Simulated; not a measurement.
# TiAu (Pmma): equation of state

Aim: the bulk modulus of TiAu (Pmma) from energies at several volumes around the relaxed one, with shape and atoms relaxed at each.

Program: an electronic-structure code. Level of theory: DFT LDA, scalar-relativistic, plane waves, PAW. These are calculated values, not measurements.

## 1. The system as given

Symmetry: Pmma, No. 51, orthorhombic system. The conventional cell has a = 4.571 Å, b = 2.816 Å, c = 4.898 Å, α = 90.00°, β = 90.00°, γ = 90.00°. Ti (site symmetry mm2) is surrounded by 8 Au at 2.77 to 2.84 Å and 4 Ti at 2.82 to 2.91 Å. Au (site symmetry mm2) has 8 Ti at 2.77 to 2.84 Å and 4 Au at 2.82 to 2.88 Å as nearest neighbours.

Coordinates:

```cif
data_structure
_symmetry_space_group_name_H-M 'Pmma'
_symmetry_Int_Tables_number 51
_cell_length_a 4.5710
_cell_length_b 2.8157
_cell_length_c 4.8976
_cell_angle_alpha 90.000
_cell_angle_beta 90.000
_cell_angle_gamma 90.000
_cell_volume 63.04
loop_
_atom_site_label
_atom_site_type_symbol
_atom_site_symmetry_multiplicity
_atom_site_Wyckoff_symbol
_atom_site_fract_x
_atom_site_fract_y
_atom_site_fract_z
_atom_site_occupancy
Ti1 Ti 2 e 0.75000 0.00000 0.81685 1
Au1 Au 2 f 0.75000 0.50000 0.32162 1
```

An earlier run at LDA left this cell at 15.759 Å³/atom and -0.01 GPa (10×8×8 mesh). 

Volume factors to run: 0.980, 1.020, 0.960, 1.040.

## 2. Volume × 0.980

File input.yaml:

```yaml
crystal:
  lattice:
    - [-4.5403108889, 0.0, 0.0]
    - [0.0, 0.0, -4.8647410245]
    - [0.0, -5.5936799523, 0.0]
  atoms:
    - { symbol: Ti, position: [-0.25, -0.8168474987, 0.0], spin: 0.33 }
    - { symbol: Ti, position: [-0.75, -0.1831525013, 0.0], spin: 0.33 }
    - { symbol: Au, position: [-0.25, -0.3216157953, -0.2500001285] }
    - { symbol: Au, position: [-0.75, -0.6783842047, -0.2500001285] }
    - { symbol: Ti, position: [-0.25, -0.8168476761, 0.5], spin: -0.33 }
    - { symbol: Ti, position: [-0.75, -0.1831523239, 0.5], spin: -0.33 }
    - { symbol: Au, position: [-0.25, -0.3216157953, 0.2500001285] }
    - { symbol: Au, position: [-0.75, -0.6783842047, 0.2500001285] }
basis:
  ecutwfc: 420
  ecutrho_ratio: 4
kpoints:
  mp_grid: { grid: [10, 8, 8] }
hamiltonian:
  xc: lda
scf:
  occupations: { method: gaussian, width: 0.05 }
output:
  forces: true
  stress: true
  eigenvalues: true
  populations: true
magnetization:
  spin_polarized: true
relax:
  f_tol: 0.01
  max_steps: 40
  cell: { stress_tol: 0.1, fix: [volume] }
```

The run is started by

```console
$ dft run input.yaml --threads 4 --pin off --max-ram 10240MiB --backend cpu --events-out ev --progress --plain --runs-dir out
```

Further steps of the session: Scaling the volume by 1.020; At 0.960 of the relaxed volume; Volume × 1.040.

Before running it: what results should come out? Wanted: V0; B0; B0′; scatter of the fit.

As calculated:

```
          quantity           value
                V0  15.758 Å³/atom
                B0         174 GPa
               B0′             4.2
scatter of the fit  0.006 meV/atom
```

A third-order Birch–Murnaghan fit puts the minimum at 15.76 Å³/atom with a bulk modulus of 174 GPa. One per cent of compression takes about 1.7 GPa. These are values at 0 K without zero-point motion. For elements this heavy, spin–orbit coupling would shift levels and gaps; it isn't included here.

Cost: 5 of the runs behind this (inputs of 8 atoms) took 3.7 to 4.8 min of wall time each (median 4.3 min), on 4 threads of Arm Neoverse V1. The hosts were shared with other jobs. The program was a development build.
